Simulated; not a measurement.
# Al: biaxial against axial strain, part 2 of 3

This session takes Al and sets out to map the energy over biaxial and axial strain.

DFT r2SCAN, scalar-relativistic, plane waves, PAW.

**15. p = -0.025, q = 0.000**

input.yaml reads:

```yaml
crystal:
  lattice:
    - [-1.5514382228, 1.5514382228, 1.59121869]
    - [1.5514382228, -1.5514382228, 1.59121869]
    - [1.5514382228, 1.5514382228, -1.59121869]
  atoms:
    - { symbol: Al, position: [0.0, 0.0, 0.0] }
basis:
  ecutwfc: 500
kpoints:
  mp_grid: { grid: [20, 20, 20] }
hamiltonian:
  xc: r2scan
scf:
  occupations: { method: gaussian, width: 0.15 }
output:
  forces: true
  stress: true
  eigenvalues: true
```

Run with:

```bash
$ dft run input.yaml --threads 1 --pin off --max-ram 2560MiB --backend cpu --events-out ev --progress --plain --runs-dir out
```

Log, cut to the lines that bear on the results:

```text
Warning: RAYON_NUM_THREADS=1 ignored (pool sized by the plan → 1); use --threads N
[...]
Pseudopotentials: kind: paw
Pseudopotential: Al, paw, valence charge 3, recommended cutoff 500 eV (meta_gga), Al.paw
Functional definition: r2SCAN
[...]
Crystal: 1 atoms, lattice volume = 15.320 Å³
Basis set: ecut = 500 eV, 381 PW (Γ), exchange–correlation on 80×80×80 points (64 copies of the dense FFT grid, shifted against one another)
[...]
Entropy (-TS):   -0.004749 eV (-4.749 meV/atom)
Fermi energy:    8.789736 eV
[...]
--- Forces (eV/Å), atoms counted from 1 ---
  atom   1  Al    -0.00000000     0.00000000    -0.00000000
[...]
--- Stress (GPa, compression-positive) ---
        4.623387       0.000000       0.000000
        0.000000       4.623387      -0.000000
        0.000000       0.000000       6.371217
  P = ⅓ Tr σ = 5.2060 GPa (52.060 kbar)
--- Band table (eV; the first three rows and the last of 641) ---
  k-point 0: bands = ["-3.6113", "23.0211", "23.0211", "23.6713", "25.7149", "25.9759"]
[...]
```

It took 27 s on 1 thread of Intel Xeon at 2.50GHz (Skylake/Cascade Lake), shared host; peak memory 0.41 GiB.

**16. At p = -0.025, q = 0.050**

input.yaml reads:

```yaml
crystal:
  lattice:
    - [-1.5514382228, 1.5514382228, 1.6707796245]
    - [1.5514382228, -1.5514382228, 1.6707796245]
    - [1.5514382228, 1.5514382228, -1.6707796245]
  atoms:
    - { symbol: Al, position: [0.0, 0.0, 0.0] }
basis:
  ecutwfc: 500
kpoints:
  mp_grid: { grid: [20, 20, 20] }
hamiltonian:
  xc: r2scan
scf:
  occupations: { method: gaussian, width: 0.15 }
output:
  forces: true
  stress: true
  eigenvalues: true
  write_density: true
  write_potential: true
  elf: true
  volumetric_format: npy
```

Run with:

```bash
$ dft run input.yaml --threads 1 --pin off --max-ram 2560MiB --backend cpu --events-out ev --progress --plain --runs-dir out
```

Log, cut to the lines that bear on the results:

```text
Warning: RAYON_NUM_THREADS=1 ignored (pool sized by the plan → 1); use --threads N
[...]
Pseudopotentials: kind: paw
Pseudopotential: Al, paw, valence charge 3, recommended cutoff 500 eV (meta_gga), Al.paw
Functional definition: r2SCAN
[...]
Crystal: 1 atoms, lattice volume = 16.086 Å³
Basis set: ecut = 500 eV, 399 PW (Γ), exchange–correlation on 96×96×96 points (64 copies of the dense FFT grid, shifted against one another)
[...]
Entropy (-TS):   -0.004238 eV (-4.238 meV/atom)
Fermi energy:    8.242631 eV
[...]
--- Forces (eV/Å), atoms counted from 1 ---
  atom   1  Al     0.00000000     0.00000000     0.00000000
[...]
--- Stress (GPa, compression-positive) ---
       -0.768751      -0.000000       0.000000
       -0.000000      -0.768751      -0.000000
        0.000000      -0.000000       3.129285
  P = ⅓ Tr σ = 0.5306 GPa (5.306 kbar)
--- Band table (eV; the first three rows and the last of 641) ---
  k-point 0: bands = ["-3.7862", "21.8779", "21.8779", "23.6761", "24.1097", "24.5604"]
[...]
```

Wall time 34 s (1 thread of Intel Xeon at 2.50GHz (Skylake/Cascade Lake), shared host); peak memory 0.45 GiB.

The maps below are laid out on this run's own conventional cell (a, b, c = 3.103, 3.103, 3.342 Å).

Density in a lattice plane of the grid's cell (edges 3.10 and 3.34 Å, at 0.000 of the third edge), which holds Al.

Values in e/Å³, 12 rows by 12 columns:
```
0.07 0.08 0.13 0.19 0.20 0.19 0.18 0.19 0.20 0.19 0.13 0.08
0.11 0.13 0.18 0.21 0.20 0.19 0.18 0.19 0.20 0.21 0.18 0.13
0.19 0.20 0.21 0.21 0.20 0.19 0.18 0.19 0.20 0.21 0.21 0.20
0.19 0.19 0.19 0.19 0.19 0.18 0.18 0.18 0.19 0.19 0.19 0.19
0.17 0.17 0.17 0.17 0.18 0.18 0.18 0.18 0.18 0.17 0.17 0.17
0.15 0.16 0.16 0.17 0.17 0.18 0.18 0.18 0.17 0.17 0.16 0.16
0.17 0.17 0.17 0.17 0.18 0.18 0.18 0.18 0.18 0.17 0.17 0.17
0.19 0.19 0.19 0.19 0.19 0.18 0.18 0.18 0.19 0.19 0.19 0.19
0.19 0.20 0.21 0.21 0.20 0.19 0.18 0.19 0.20 0.21 0.21 0.20
0.11 0.13 0.18 0.21 0.20 0.19 0.18 0.19 0.20 0.21 0.18 0.13
0.07 0.08 0.13 0.19 0.20 0.19 0.18 0.19 0.20 0.19 0.13 0.08
0.06 0.07 0.10 0.18 0.20 0.19 0.18 0.19 0.20 0.18 0.10 0.07
```
Columns run along the first of these edges and rows up along the second, over one cell in 12 and 12 even steps from the bottom left corner. Atoms in the plane (fractional): Al at (0.00, 0.00).

ELF in the same plane.

Values, 12 rows by 12 columns:
```
0.10 0.06 0.13 0.43 0.56 0.53 0.49 0.53 0.56 0.43 0.13 0.05
0.09 0.16 0.36 0.56 0.58 0.53 0.50 0.53 0.58 0.56 0.36 0.16
0.40 0.46 0.56 0.60 0.57 0.53 0.51 0.53 0.57 0.60 0.56 0.46
0.50 0.52 0.54 0.54 0.53 0.51 0.50 0.51 0.53 0.54 0.54 0.52
0.43 0.44 0.46 0.47 0.49 0.49 0.49 0.49 0.49 0.47 0.46 0.44
0.38 0.39 0.41 0.44 0.47 0.48 0.49 0.48 0.47 0.44 0.41 0.39
0.43 0.44 0.46 0.47 0.49 0.49 0.49 0.49 0.49 0.47 0.46 0.44
0.50 0.52 0.54 0.54 0.53 0.51 0.50 0.51 0.53 0.54 0.54 0.52
0.40 0.46 0.56 0.60 0.57 0.53 0.51 0.53 0.57 0.60 0.56 0.46
0.09 0.16 0.36 0.56 0.58 0.53 0.50 0.53 0.58 0.56 0.36 0.16
0.10 0.05 0.13 0.43 0.56 0.53 0.49 0.53 0.56 0.43 0.13 0.06
0.13 0.11 0.06 0.35 0.53 0.52 0.49 0.52 0.53 0.35 0.06 0.11
```
Columns run along the first of these edges and rows up along the second, over one cell in 12 and 12 even steps from the bottom left corner. Atoms in the plane (fractional): Al at (0.00, 0.00).

Both are smooth fields of the valence electrons: close to the nuclei they are not physical.

The highest ELF values outside the cores: 0.64 on the Al–Al line, 1.4 Å from Al.

**17. At p = 0.000, q = -0.025**

Edit input.yaml of step 16 so:

```diff
@@ -2,5 +2,5 @@
   lattice:
-    - [-1.5514382228, 1.5514382228, 1.6707796245]
-    - [1.5514382228, -1.5514382228, 1.6707796245]
-    - [1.5514382228, 1.5514382228, -1.6707796245]
+    - [-1.59121869, 1.59121869, 1.5514382228]
+    - [1.59121869, -1.59121869, 1.5514382228]
+    - [1.59121869, 1.59121869, -1.5514382228]
   atoms:
```

Run with:

```bash
$ dft run input.yaml --threads 1 --pin off --max-ram 2560MiB --backend cpu --events-out ev --progress --plain --runs-dir out
```

Log, cut to the lines that bear on the results:

```text
[...]
SCF converged after 6 iterations
Free energy (F): -540.296005 eV
[...]
E sigma→0 (E₀):  -540.293663 eV
Entropy (-TS):   -0.004684 eV (-4.684 meV/atom)
Fermi energy:    8.505558 eV
[...]
--- Forces (eV/Å), atoms counted from 1 ---
  atom   1  Al    -0.00000000     0.00000000     0.00000000
[...]
--- Stress (GPa, compression-positive) ---
        3.213146       0.000000       0.000000
        0.000000       3.213146       0.000000
        0.000000       0.000000       1.717428
  P = ⅓ Tr σ = 2.7146 GPa (27.146 kbar)
--- Band table (eV; the first three rows and the last of 641) ---
  k-point 0: bands = ["-3.7033", "22.3663", "23.0206", "23.0206", "25.0751", "25.0751"]
[...]
```

Run time: 39 s. Hardware: 1 thread of Intel Xeon at 2.50GHz (Skylake/Cascade Lake), shared host; peak memory 0.42 GiB.

The maps below are laid out on this run's own conventional cell (a, b, c = 3.182, 3.182, 3.103 Å).

Density in a lattice plane of the grid's cell (edges 3.18 and 3.10 Å, at 0.000 of the third edge), which holds Al.

Ten even steps from ' ' (0.06 e/Å³) to '@' (0.21 e/Å³):
```
      ..--++%%@@@@%%%%######%%%%@@@@%%++--..    
    ..::==##%%@@@@%%%%######%%%%@@@@%%##==::..  
::::--==**%%@@@@@@%%##########%%@@@@@@%%**==--::
==++**##%%@@@@@@@@%%##########%%@@@@@@@@%%##**++
##%%%%@@@@@@@@@@%%%%##########%%%%@@@@@@@@@@%%%%
@@@@@@@@@@@@@@%%%%%%##########%%%%%%@@@@@@@@@@@@
@@@@@@@@@@@@%%%%%%##############%%%%%%@@@@@@@@@@
%%%%%%%%%%%%%%%%##################%%%%%%%%%%%%%%
%%%%%%%%%%##############################%%%%%%%%
################################################
%%%%%%%%%%##############################%%%%%%%%
%%%%%%%%%%%%%%%%##################%%%%%%%%%%%%%%
@@@@@@@@@@@@%%%%%%##############%%%%%%@@@@@@@@@@
@@@@@@@@@@@@@@%%%%%%##########%%%%%%@@@@@@@@@@@@
##%%%%@@@@@@@@@@%%%%##########%%%%@@@@@@@@@@%%%%
==++**##%%@@@@@@@@%%##########%%@@@@@@@@%%##**++
::::--==**%%@@@@@@%%##########%%@@@@@@%%**==--::
    ..::==##%%@@@@%%%%######%%%%@@@@%%##==::..  
      ..--++%%@@@@%%%%######%%%%@@@@%%++--..    
      ..--++%%%%@@%%%%######%%%%@@%%%%++--..    
```
Columns run along the first of these edges and rows up along the second, over one cell in 24 and 20 even steps from the bottom left corner. Atoms in the plane (fractional): Al at (0.00, 0.00).

ELF in the same plane.

Ten even steps from ' ' (0.02) to '@' (0.58):
```
....    ..--**%%%%%%%%######%%%%%%%%**--..    ..
        ::==##%%@@%%%%######%%%%@@%%##==::      
    ..::==**%%@@@@%%%%######%%%%@@@@%%**==::..  
..::--==**%%@@@@@@%%%%######%%%%@@@@@@%%**==--::
++**##%%@@@@@@@@@@%%%%######%%%%@@@@@@@@@@%%##**
%%%%%%@@@@@@@@@@%%%%%%######%%%%%%@@@@@@@@@@%%%%
@@@@@@@@@@@@@@%%%%%%##########%%%%%%@@@@@@@@@@@@
@@@@@@@@%%%%%%%%%%%%##########%%%%%%%%%%%%@@@@@@
%%%%%%%%%%%%%%%%%%##############%%%%%%%%%%%%%%%%
%%%%%%%%%%%%%%%%##################%%%%%%%%%%%%%%
%%%%%%%%%%%%%%%%%%##############%%%%%%%%%%%%%%%%
@@@@@@@@%%%%%%%%%%%%##########%%%%%%%%%%%%@@@@@@
@@@@@@@@@@@@@@%%%%%%##########%%%%%%@@@@@@@@@@@@
%%%%%%@@@@@@@@@@%%%%%%######%%%%%%@@@@@@@@@@%%%%
++**##%%@@@@@@@@@@%%%%######%%%%@@@@@@@@@@%%##**
..::--==**%%@@@@@@%%%%######%%%%@@@@@@%%**==--::
    ..::==**%%@@@@%%%%######%%%%@@@@%%**==::..  
        ::==##%%@@%%%%######%%%%@@%%##==::      
....    ..--**%%%%%%%%######%%%%%%%%**--..    ..
::....    ::**##%%%%%%######%%%%%%##**::    ....
```
Columns run along the first of these edges and rows up along the second, over one cell in 24 and 20 even steps from the bottom left corner. Atoms in the plane (fractional): Al at (0.00, 0.00).

Both are smooth fields of the valence electrons: close to the nuclei they are not physical.

The highest ELF values outside the cores: 0.64 on the Al–Al line, 1.4 Å from Al.

**18. At p = 0.000, q = 0.025**

Edit input.yaml of step 17 so:

```diff
@@ -2,5 +2,5 @@
   lattice:
-    - [-1.59121869, 1.59121869, 1.5514382228]
-    - [1.59121869, -1.59121869, 1.5514382228]
-    - [1.59121869, 1.59121869, -1.5514382228]
+    - [-1.59121869, 1.59121869, 1.6309991572]
+    - [1.59121869, -1.59121869, 1.6309991572]
+    - [1.59121869, 1.59121869, -1.6309991572]
   atoms:
```

Run with:

```bash
$ dft run input.yaml --threads 1 --pin off --max-ram 2560MiB --backend cpu --events-out ev --progress --plain --runs-dir out
```

Log, cut to the lines that bear on the results:

```text
[...]
SCF converged after 6 iterations
Free energy (F): -540.298442 eV
[...]
E sigma→0 (E₀):  -540.295954 eV
Entropy (-TS):   -0.004977 eV (-4.977 meV/atom)
Fermi energy:    7.976479 eV
[...]
--- Forces (eV/Å), atoms counted from 1 ---
  atom   1  Al    -0.00000000     0.00000000     0.00000000
[...]
--- Stress (GPa, compression-positive) ---
       -1.966185       0.000000       0.000000
        0.000000      -1.966185      -0.000000
        0.000000       0.000000      -0.689978
  P = ⅓ Tr σ = -1.5408 GPa (-15.408 kbar)
--- Band table (eV; the first three rows and the last of 641) ---
  k-point 0: bands = ["-3.8766", "21.7641", "21.7641", "22.3663", "23.7184", "23.9529"]
[...]
```

Wall time 31 s (1 thread of Intel Xeon at 2.50GHz (Skylake/Cascade Lake), shared host); peak memory 0.46 GiB.

Axes a, b and c in the maps are those of this run's conventional cell (a, b, c = 3.182, 3.182, 3.262 Å).

Density in a lattice plane of the grid's cell (edges 3.18 and 3.26 Å, at 0.000 of the third edge), which holds Al.

Ten even steps from ' ' (0.06 e/Å³) to '@' (0.21 e/Å³):
```
      ..--**%%@@@@%%##########%%@@@@%%**--..    
  ....--++##@@@@@@%%##########%%@@@@@@##++--....
::::--++##%%@@@@@@%%##########%%@@@@@@%%##++----
++++**##%%@@@@@@@@%%##########%%%%@@@@@@%%##**++
%%%%%%@@@@@@@@@@%%%%##########%%%%@@@@@@@@@@%%%%
@@@@@@@@@@@@%%%%%%##############%%%%%%@@@@@@@@@@
%%%%%%%%%%%%%%%%##################%%%%%%%%%%%%%%
################################################
################################################
************##########################**********
################################################
################################################
%%%%%%%%%%%%%%%%##################%%%%%%%%%%%%%%
@@@@@@@@@@@@%%%%%%##############%%%%%%@@@@@@@@@@
%%%%%%@@@@@@@@@@%%%%##########%%%%@@@@@@@@@@%%%%
++++**##%%@@@@@@%%%%##########%%@@@@@@@@%%##**++
::----++##%%@@@@@@%%##########%%@@@@@@%%##++--::
  ....--++##@@@@@@%%##########%%@@@@@@##++--....
      ..--**%%@@@@%%##########%%@@@@%%**--..    
      ..--++%%@@@@%%##########%%@@@@%%++--..    
```
Columns run along the first of these edges and rows up along the second, over one cell in 24 and 20 even steps from the bottom left corner. Atoms in the plane (fractional): Al at (0.00, 0.00).

ELF in the same plane.

Ten even steps from ' ' (0.03) to '@' (0.59):
```
::..    ..--**%%@@%%%%######%%%%@@%%**--..    ..
        ::++##%%@@%%%%######%%%%@@%%##++::      
    ..::==##@@@@@@%%%%######%%%%@@@@@@##==::..  
::--==++##%%@@@@@@%%%%######%%%%@@@@@@%%##++==--
****##%%@@@@@@@@@@%%%%######%%%%@@@@@@@@@@%%##**
%%%%%%@@@@@@@@@@%%%%%%######%%%%%%@@@@@@@@@@%%%%
%%%%%%%%%%%%%%%%%%%%##########%%%%%%%%%%%%%%%%%%
%%%%%%%%%%%%%%%%##################%%%%%%%%%%%%%%
################################################
****##########################################**
################################################
%%%%%%%%%%%%%%%%##################%%%%%%%%%%%%%%
%%%%%%%%%%%%%%%%%%%%##########%%%%%%%%%%%%%%%%%%
%%%%%%@@@@@@@@@@%%%%%%######%%%%%%@@@@@@@@@@%%%%
****##%%@@@@@@@@@@%%%%######%%%%@@@@@@@@@@%%##**
::--==++##%%@@@@@@%%%%######%%%%@@@@@@%%##++==--
    ..::==##@@@@@@%%%%######%%%%@@@@@@##==::..  
        ::++##%%@@%%%%######%%%%@@%%##++::      
::..    ..--**%%@@%%%%######%%%%@@%%**--..    ..
::::..    ::**%%%%%%%%######%%%%%%%%**::    ..::
```
Columns run along the first of these edges and rows up along the second, over one cell in 24 and 20 even steps from the bottom left corner. Atoms in the plane (fractional): Al at (0.00, 0.00).

Both are smooth fields of the valence electrons: close to the nuclei they are not physical.

Outside the cores ELF peaks at 0.64 on the Al–Al line, 1.2 Å from Al.

**19. p = 0.025, q = -0.050**

input.yaml reads:

```yaml
crystal:
  lattice:
    - [-1.6309991572, 1.6309991572, 1.5116577555]
    - [1.6309991572, -1.6309991572, 1.5116577555]
    - [1.6309991572, 1.6309991572, -1.5116577555]
  atoms:
    - { symbol: Al, position: [0.0, 0.0, 0.0] }
basis:
  ecutwfc: 500
kpoints:
  mp_grid: { grid: [20, 20, 20] }
hamiltonian:
  xc: r2scan
scf:
  occupations: { method: gaussian, width: 0.15 }
output:
  forces: true
  stress: true
  eigenvalues: true
```

Run with:

```bash
$ dft run input.yaml --threads 1 --pin off --max-ram 2560MiB --backend cpu --events-out ev --progress --plain --runs-dir out
```

Log, cut to the lines that bear on the results:

```text
[...]
SCF converged after 6 iterations
Free energy (F): -540.305967 eV
[...]
E sigma→0 (E₀):  -540.304076 eV
Entropy (-TS):   -0.003783 eV (-3.783 meV/atom)
Fermi energy:    8.256731 eV
[...]
--- Forces (eV/Å), atoms counted from 1 ---
  atom   1  Al     0.00000000    -0.00000000    -0.00000000
[...]
--- Stress (GPa, compression-positive) ---
        1.240165      -0.000000      -0.000000
       -0.000000       1.240165       0.000000
       -0.000000      -0.000000      -0.687529
  P = ⅓ Tr σ = 0.5976 GPa (5.976 kbar)
--- Band table (eV; the first three rows and the last of 641) ---
  k-point 0: bands = ["-3.7868", "21.1647", "23.1434", "23.1434", "23.9476", "23.9476"]
[...]
```

Run time: 28 s. Hardware: 1 thread of Intel Xeon at 2.50GHz (Skylake/Cascade Lake), shared host; peak memory 0.45 GiB.

**20. At p = 0.025, q = 0.000**

Edit input.yaml of step 19 so:

```diff
@@ -2,5 +2,5 @@
   lattice:
-    - [-1.6309991572, 1.6309991572, 1.5116577555]
-    - [1.6309991572, -1.6309991572, 1.5116577555]
-    - [1.6309991572, 1.6309991572, -1.5116577555]
+    - [-1.6309991572, 1.6309991572, 1.59121869]
+    - [1.6309991572, -1.6309991572, 1.59121869]
+    - [1.6309991572, 1.6309991572, -1.59121869]
   atoms:
```

Run with:

```bash
$ dft run input.yaml --threads 1 --pin off --max-ram 2560MiB --backend cpu --events-out ev --progress --plain --runs-dir out
```

Log, cut to the lines that bear on the results:

```text
[...]
SCF converged after 6 iterations
Free energy (F): -540.292082 eV
[...]
E sigma→0 (E₀):  -540.289684 eV
Entropy (-TS):   -0.004797 eV (-4.797 meV/atom)
Fermi energy:    7.717728 eV
[...]
--- Forces (eV/Å), atoms counted from 1 ---
  atom   1  Al    -0.00000000    -0.00000000     0.00000000
[...]
--- Stress (GPa, compression-positive) ---
       -2.934543       0.000000       0.000000
        0.000000      -2.934543       0.000000
        0.000000      -0.000000      -4.100236
  P = ⅓ Tr σ = -3.3231 GPa (-33.231 kbar)
--- Band table (eV; the first three rows and the last of 641) ---
  k-point 0: bands = ["-3.9583", "21.1586", "21.7647", "21.7647", "23.1361", "23.1361"]
[...]
```

Wall time 26 s (1 thread of Intel Xeon at 2.50GHz (Skylake/Cascade Lake), shared host); peak memory 0.45 GiB.

**21. Point p = 0.025, q = 0.050**

Edit input.yaml of step 20 so:

```diff
@@ -2,5 +2,5 @@
   lattice:
-    - [-1.6309991572, 1.6309991572, 1.59121869]
-    - [1.6309991572, -1.6309991572, 1.59121869]
-    - [1.6309991572, 1.6309991572, -1.59121869]
+    - [-1.6309991572, 1.6309991572, 1.6707796245]
+    - [1.6309991572, -1.6309991572, 1.6707796245]
+    - [1.6309991572, 1.6309991572, -1.6707796245]
   atoms:
```

Run with:

```bash
$ dft run input.yaml --threads 1 --pin off --max-ram 2560MiB --backend cpu --events-out ev --progress --plain --runs-dir out
```

Log, cut to the lines that bear on the results:

```text
[...]
SCF converged after 6 iterations
Free energy (F): -540.266461 eV
[...]
E sigma→0 (E₀):  -540.264010 eV
Entropy (-TS):   -0.004903 eV (-4.903 meV/atom)
Fermi energy:    7.221627 eV
[...]
--- Forces (eV/Å), atoms counted from 1 ---
  atom   1  Al     0.00000000     0.00000000     0.00000000
[...]
--- Stress (GPa, compression-positive) ---
       -6.562352       0.000000       0.000000
        0.000000      -6.562352       0.000000
        0.000000       0.000000      -5.614847
  P = ⅓ Tr σ = -6.2465 GPa (-62.465 kbar)
--- Band table (eV; the first three rows and the last of 641) ---
  k-point 0: bands = ["-4.1127", "20.6026", "20.6026", "21.1614", "21.8873", "22.0972"]
[...]
```

Wall time 24 s (1 thread of Intel Xeon at 2.50GHz (Skylake/Cascade Lake), shared host); peak memory 0.46 GiB.

(Part 2 of 3 ends here.)
